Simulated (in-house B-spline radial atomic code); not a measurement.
# Sr⁺: highest level by several methods

Aim: see how far minus the highest orbital energy of Sr⁺ stands from its tabulated ionisation energy, method by method.

Program: in-house B-spline radial atomic code version 1. Level of theory: scalar-relativistic (X2C), several functionals, spin-polarised; spherical all-electron atom at the radial basis limit. These are calculated values, not measurements, unless marked.

**Measured values to compare with.**

NIST Atomic Spectra Database reports: ionisation energy of Sr⁺ 11.0303 eV.

How close the calculation comes is told at the end.

## 1. Starting point

```
element       : strontium (Z = 38)
charge        : +1
electrons     : 37
configuration : [Kr] 5s1
nucleus       : Fermi, rms radius 4.224 fm
```

The outer shells:

[Kr] 5s1
```
[Kr] core
5s [↑ ]
```

Where spins are not typed, each open shell is filled with up spins first.

## 2. ωB97X

Settings of the run:

```ini
Z = 38
electrons = 37.0
configuration = [Kr] 5s1
hamiltonian = x2c
method = wb97x
spin_polarised = True
nucleus = fermi
rms_radius = 4.224
mass_number = 88
atomic_mass = 87.905612253
speed_of_light = 137.035999084
```

The program writes no log. Results of the run, from its result record (rounded, main fields):

```text
{
  "status": "converged",
  "scf [iteration, energy, orbital gradient]": [
    [1, -3177.77976795, 0.42],
    [2, -3178.75678566, 0.135],
    [3, -3179.14175371, 0.0236],
    [4, -3179.1529977, 0.0104],
    [5, -3179.15432108, 0.00157],
    [6, -3179.15445021, 0.000967],
    [7, -3179.15447531, 0.000361],
    [8, -3179.15447985, 8.63e-05],
    [9, -3179.15448016, 1.91e-05],
    [10, -3179.15448019, 2.67e-06],
    [11, -3179.15448019, 7.46e-07],
    [12, -3179.15448019, 3.68e-07]
  ],
  "energy [hartree]": {"total": -3179.15448019, "kinetic": 3274.66366575, "nuclear": -7663.27192488, "coulomb": 1315.28598316, "exact_exchange": -21.4833599545, "xc": -84.3488442655},
  "orbitals [hartree, bohr; first row names the columns]": [
    ["name", "occ", "eps", "<r>", "<r^2>", "<1/r>", "r_max"],
    ["1s up", 1.0, -586.98267, 0.038704, 0.0020303, 40.068, 0.025003],
    ["1s down", 1.0, -586.98183, 0.038704, 0.0020303, 40.068, 0.025003],
    ["2s up", 1.0, -80.228804, 0.17204, 0.034959, 8.896, 0.14502],
    ["2s down", 1.0, -80.228029, 0.17204, 0.034959, 8.8959, 0.14502],
    ["2p up", 3.0, -71.29894, 0.15021, 0.02761, 8.5157, 0.11589],
    ["2p down", 3.0, -71.298383, 0.15021, 0.02761, 8.5157, 0.11589],
    ["3s up", 1.0, -12.909501, 0.4913, 0.27715, 2.9557, 0.43589],
    ["3s down", 1.0, -12.908235, 0.49131, 0.27715, 2.9556, 0.4359],
    ["3p up", 3.0, -10.010863, 0.49785, 0.28937, 2.7706, 0.43102],
    ["3p down", 3.0, -10.009954, 0.49782, 0.28933, 2.7707, 0.43102],
    ["3d up", 5.0, -5.2225774, 0.4978, 0.30194, 2.5083, 0.37708],
    ["3d down", 5.0, -5.22166, 0.49774, 0.30186, 2.5085, 0.37708],
    ["4s up", 1.0, -1.9520158, 1.3595, 2.1004, 0.99021, 1.1949],
    ["4s down", 1.0, -1.9486583, 1.3636, 2.1136, 0.98705, 1.1972],
    ["4p up", 3.0, -1.2352609, 1.5633, 2.8152, 0.84829, 1.325],
    ["4p down", 3.0, -1.2339958, 1.5586, 2.7897, 0.84917, 1.3261],
    ["5s up", 1.0, -0.39087214, 3.9143, 17.287, 0.32623, 3.4269]
  ],
  "sum_r [bohr^k]": {"-1": 204.0374, "1": 26.27319, "2": 43.86458},
  "radius_at_0.001 [bohr]": 4.467,
  "radius_enclosing [bohr]": {"0.5": 0.4399, "0.9": 1.64, "0.99": 4.19},
  "slater [hartree]": {
    "F0(4p up,4p up)": 0.57726,
    "F2(4p up,4p up)": 0.30286,
    "F0(4p up,4p down)": 0.57789,
    "F2(4p up,4p down)": 0.30343,
    "F0(4p up,5s up)": 0.28846,
    "G1(4p up,5s up)": 0.022048,
    "F0(4p down,4p down)": 0.57852,
    "F2(4p down,4p down)": 0.30401,
    "F0(4p down,5s up)": 0.28857,
    "F0(5s up,5s up)": 0.23002
  }
}
```

It took 1.6 s on 1 thread, shared host.

radius_at_0.001 is where the density falls to 0.001 electrons per bohr³.

Radial density 4πr²n(r) and outer radial functions P(r) = rR(r):

```csv
r (bohr),4πr²n,4p down,5s up
0.00369,6.783,0.0034,0.0287
0.00568,12.80,0.0073,0.0392
0.00876,22.45,0.0156,0.0512
0.0135,34.97,0.0326,0.0618
0.0208,45.59,0.0652,0.0644
0.0321,46.70,0.1216,0.0478
0.0494,40.09,0.2006,0.0015
0.0762,44.56,0.2697,-0.0675
0.117,57.42,0.2381,-0.1069
0.181,44.07,0.0011,-0.0370
0.279,34.26,-0.3456,0.1197
0.430,40.80,-0.3929,0.1443
0.663,19.07,0.1253,-0.0925
1.02,7.837,0.7609,-0.2813
1.57,5.712,0.8450,-0.0478
2.43,1.432,0.4242,0.4206
3.74,0.3785,0.0916,0.5674
5.77,0.09403,0.0042,0.3062
8.89,0.003414,0.0000,0.0584
13.7,5.591e-06,0.0000,0.0024
```

Clear maxima of the radial density (full grid of the record): 0.026, 0.12, 0.43 bohr.

## 3. LDA (VWN5)

The settings differ from step 2 so:

```diff
@@ -4,3 +4,3 @@
 hamiltonian = x2c
-method = wb97x
+method = lda,vwn
 spin_polarised = True
```

Result record:

```text
{
  "status": "converged",
  "scf [iteration, energy, orbital gradient]": [
    [1, -3173.58169478, 0.308],
    [2, -3174.23689141, 0.161],
    [3, -3174.91928892, 0.0179],
    [4, -3174.92911623, 0.00508],
    [5, -3174.92985507, 0.00197],
    [6, -3174.92997202, 0.000487],
    [7, -3174.92997809, 0.000134],
    [8, -3174.92997853, 4.92e-06],
    [9, -3174.92997853, 5.03e-07],
    [10, -3174.92997853, 2.64e-08]
  ],
  "energy [hartree]": {"total": -3174.92997853, "kinetic": 3268.98935682, "nuclear": -7657.23944343, "coulomb": 1314.84740524, "xc": -101.527297158},
  "orbitals [hartree, bohr; first row names the columns]": [
    ["name", "occ", "eps", "<r>"],
    ["1s up", 1.0, -584.22198, 0.038759],
    ["1s down", 1.0, -584.22129, 0.038759],
    ["2s up", 1.0, -79.33991, 0.17238],
    ["2s down", 1.0, -79.339448, 0.17238],
    ["2p up", 3.0, -70.600976, 0.15032],
    ["2p down", 3.0, -70.600543, 0.15032],
    ["3s up", 1.0, -12.451122, 0.49304],
    ["3s down", 1.0, -12.450368, 0.49302],
    ["3p up", 3.0, -9.629196, 0.49916],
    ["3p down", 3.0, -9.6284, 0.49914],
    ["3d up", 5.0, -4.9476273, 0.49867],
    ["3d down", 5.0, -4.946767, 0.49863],
    ["4s up", 1.0, -1.7382561, 1.3551],
    ["4s down", 1.0, -1.7353824, 1.3533],
    ["4p up", 3.0, -1.0746271, 1.5653],
    ["4p down", 3.0, -1.070044, 1.558],
    ["5s up", 1.0, -0.32590363, 3.8253]
  ],
  "sum_r [bohr^k]": {"-1": 203.8695, "1": 26.19527, "2": 43.08072}
}
```

Run time: 0.23 s. Hardware: 1 thread, shared host.

## 4. RPBE

The settings differ from step 3 so:

```diff
@@ -4,3 +4,3 @@
 hamiltonian = x2c
-method = lda,vwn
+method = rpbe,pbe
 spin_polarised = True
```

Result record:

```text
{
  "status": "converged",
  "scf [iteration, energy, orbital gradient]": [
    [1, -3177.59387045, 0.416],
    [2, -3178.31565668, 0.153],
    [3, -3178.95784631, 0.0183],
    [4, -3178.96789233, 0.00531],
    [5, -3178.9686901, 0.00167],
    [6, -3178.96879891, 0.000497],
    [7, -3178.96880701, 0.000185],
    [8, -3178.96880777, 7.27e-05],
    [9, -3178.96880779, 3.03e-06],
    [10, -3178.96880779, 2.09e-07]
  ],
  "energy [hartree]": {"total": -3178.96880779, "kinetic": 3274.46397294, "nuclear": -7662.94265257, "coulomb": 1315.14272512, "xc": -105.632853278},
  "orbitals [hartree, bohr; first row names the columns]": [
    ["name", "occ", "eps", "<r>"],
    ["1s up", 1.0, -585.19764, 0.038706],
    ["1s down", 1.0, -585.19711, 0.038706],
    ["2s up", 1.0, -79.455239, 0.17211],
    ["2s down", 1.0, -79.454866, 0.17211],
    ["2p up", 3.0, -70.622988, 0.15022],
    ["2p down", 3.0, -70.62263, 0.15022],
    ["3s up", 1.0, -12.493578, 0.49181],
    ["3s down", 1.0, -12.492938, 0.4918],
    ["3p up", 3.0, -9.6419675, 0.4983],
    ["3p down", 3.0, -9.6412704, 0.49828],
    ["3d up", 5.0, -4.9350873, 0.49823],
    ["3d down", 5.0, -4.9342824, 0.49817],
    ["4s up", 1.0, -1.7347552, 1.3573],
    ["4s down", 1.0, -1.7312399, 1.3555],
    ["4p up", 3.0, -1.0707196, 1.5634],
    ["4p down", 3.0, -1.0656586, 1.558],
    ["5s up", 1.0, -0.31600114, 3.9027]
  ],
  "sum_r [bohr^k]": {"-1": 204.0291, "1": 26.25785, "2": 43.72147}
}
```

Wall time 0.32 s (1 thread, shared host).

## 5. revTPSS

The settings differ from step 4 so:

```diff
@@ -4,3 +4,3 @@
 hamiltonian = x2c
-method = rpbe,pbe
+method = revtpss,revtpss
 spin_polarised = True
```

Result record:

```text
{
  "status": "converged",
  "scf [iteration, energy, orbital gradient]": [
    [1, -3178.26642802, 0.0586],
    [2, -3178.26982202, 0.0023],
    [3, -3178.26992055, 0.00112],
    [4, -3178.26992525, 0.000687],
    [5, -3178.26992772, 0.000189],
    [6, -3178.26992787, 5.07e-05],
    [7, -3178.26992788, 6.41e-06],
    [8, -3178.26992788, 1.77e-06],
    [9, -3178.26992788, 1.98e-07]
  ],
  "energy [hartree]": {"total": -3178.26992788, "kinetic": 3273.58494084, "nuclear": -7661.55828093, "coulomb": 1314.61555438, "xc": -104.912142171},
  "orbitals [hartree, bohr; first row names the columns]": [
    ["name", "occ", "eps", "<r>"],
    ["1s up", 1.0, -586.01019, 0.038686],
    ["1s down", 1.0, -586.0096, 0.038686],
    ["2s up", 1.0, -79.5968, 0.172],
    ["2s down", 1.0, -79.596406, 0.172],
    ["2p up", 3.0, -70.658901, 0.15026],
    ["2p down", 3.0, -70.658506, 0.15026],
    ["3s up", 1.0, -12.566168, 0.49153],
    ["3s down", 1.0, -12.565649, 0.49152],
    ["3p up", 3.0, -9.6778462, 0.49841],
    ["3p down", 3.0, -9.6772133, 0.49839],
    ["3d up", 5.0, -4.9403235, 0.49856],
    ["3d down", 5.0, -4.939447, 0.49849],
    ["4s up", 1.0, -1.7564201, 1.3596],
    ["4s down", 1.0, -1.7532578, 1.3588],
    ["4p up", 3.0, -1.0821831, 1.5617],
    ["4p down", 3.0, -1.0779351, 1.5564],
    ["5s up", 1.0, -0.31448768, 3.9289]
  ],
  "sum_r [bohr^k]": {"-1": 203.9918, "1": 26.28313, "2": 43.84745}
}
```

Wall time 0.52 s (1 thread, shared host).

Meta-GGA runs start from a PBE run whose iterations are not counted.

## 6. PBE0

The settings differ from step 5 so:

```diff
@@ -4,3 +4,3 @@
 hamiltonian = x2c
-method = revtpss,revtpss
+method = pbe0
 spin_polarised = True
```

Result record:

```text
{
  "status": "converged",
  "scf [iteration, energy, orbital gradient]": [
    [1, -3177.39405819, 0.414],
    [2, -3178.2746237, 0.14],
    [3, -3178.75860787, 0.0197],
    [4, -3178.77069416, 0.00609],
    [5, -3178.77164938, 0.0017],
    [6, -3178.77175422, 0.000737],
    [7, -3178.77176722, 0.000204],
    [8, -3178.77176764, 6.33e-05],
    [9, -3178.77176766, 1.77e-06],
    [10, -3178.77176766, 1.29e-07]
  ],
  "energy [hartree]": {"total": -3178.77176767, "kinetic": 3274.13682301, "nuclear": -7662.78001061, "coulomb": 1315.31937504, "exact_exchange": -25.9609050625, "xc": -79.4870500448},
  "orbitals [hartree, bohr; first row names the columns]": [
    ["name", "occ", "eps", "<r>"],
    ["1s up", 1.0, -587.73059, 0.038707],
    ["1s down", 1.0, -587.72978, 0.038707],
    ["2s up", 1.0, -80.427944, 0.17202],
    ["2s down", 1.0, -80.42714, 0.17202],
    ["2p up", 3.0, -71.449745, 0.15021],
    ["2p down", 3.0, -71.449309, 0.15021],
    ["3s up", 1.0, -12.923624, 0.49108],
    ["3s down", 1.0, -12.922117, 0.4911],
    ["3p up", 3.0, -9.9998357, 0.49767],
    ["3p down", 3.0, -9.9989412, 0.49765],
    ["3d up", 5.0, -5.1669378, 0.49779],
    ["3d down", 5.0, -5.16612, 0.49774],
    ["4s up", 1.0, -1.8561604, 1.3582],
    ["4s down", 1.0, -1.8509029, 1.3581],
    ["4p up", 3.0, -1.14341, 1.5642],
    ["4p down", 3.0, -1.1383232, 1.5568],
    ["5s up", 1.0, -0.33926192, 3.9019]
  ],
  "sum_r [bohr^k]": {"-1": 204.0233, "1": 26.24982, "2": 43.65306}
}
```

Wall time 0.35 s (1 thread, shared host).

## 7. The ladder

| method | rung | total energy (hartree) | −ε highest (eV) | −ε less tabulated (eV) |
| --- | --- | --- | --- | --- |
| LDA (VWN5) | LDA | -3174.9300 | 8.868 (5s up) | -2.162 |
| RPBE | GGA | -3178.9688 | 8.599 (5s up) | -2.431 |
| revTPSS | meta-GGA | -3178.2699 | 8.558 (5s up) | -2.473 |
| PBE0 | global hybrid | -3178.7718 | 9.232 (5s up) | -1.798 |
| ωB97X | range-separated hybrid | -3179.1545 | 10.636 (5s up) | -0.394 |

What this shows: The tabulated ionisation energy is 11.0303 ± 2.5e-06 eV (measured; NIST Atomic Spectra Database). ωB97X comes nearest (-0.394 eV) and revTPSS is farthest (-2.473 eV, 22 %). Mean absolute error by rung: LDA 2.16 eV, GGA 2.43 eV, meta-GGA 2.47 eV, global hybrid 1.80 eV, range-separated hybrid 0.39 eV. Spin-orbit coupling is left out. Every semilocal functional puts the level too high: its potential dies off too fast far from the nucleus, because each electron partly repels itself. A difference of total energies usually does far better than −ε.

Cost against accuracy (CPU time on one thread of a shared host; * marks runs that also wrote radial tables):

| method | CPU time | miss (eV) |
| --- | --- | --- |
| LDA (VWN5)* | 0.23 s | -2.162 |
| RPBE* | 0.32 s | -2.431 |
| PBE0* | 0.34 s | -1.798 |
| revTPSS* | 0.52 s | -2.473 |
| ωB97X* | 1.4 s | -0.394 |
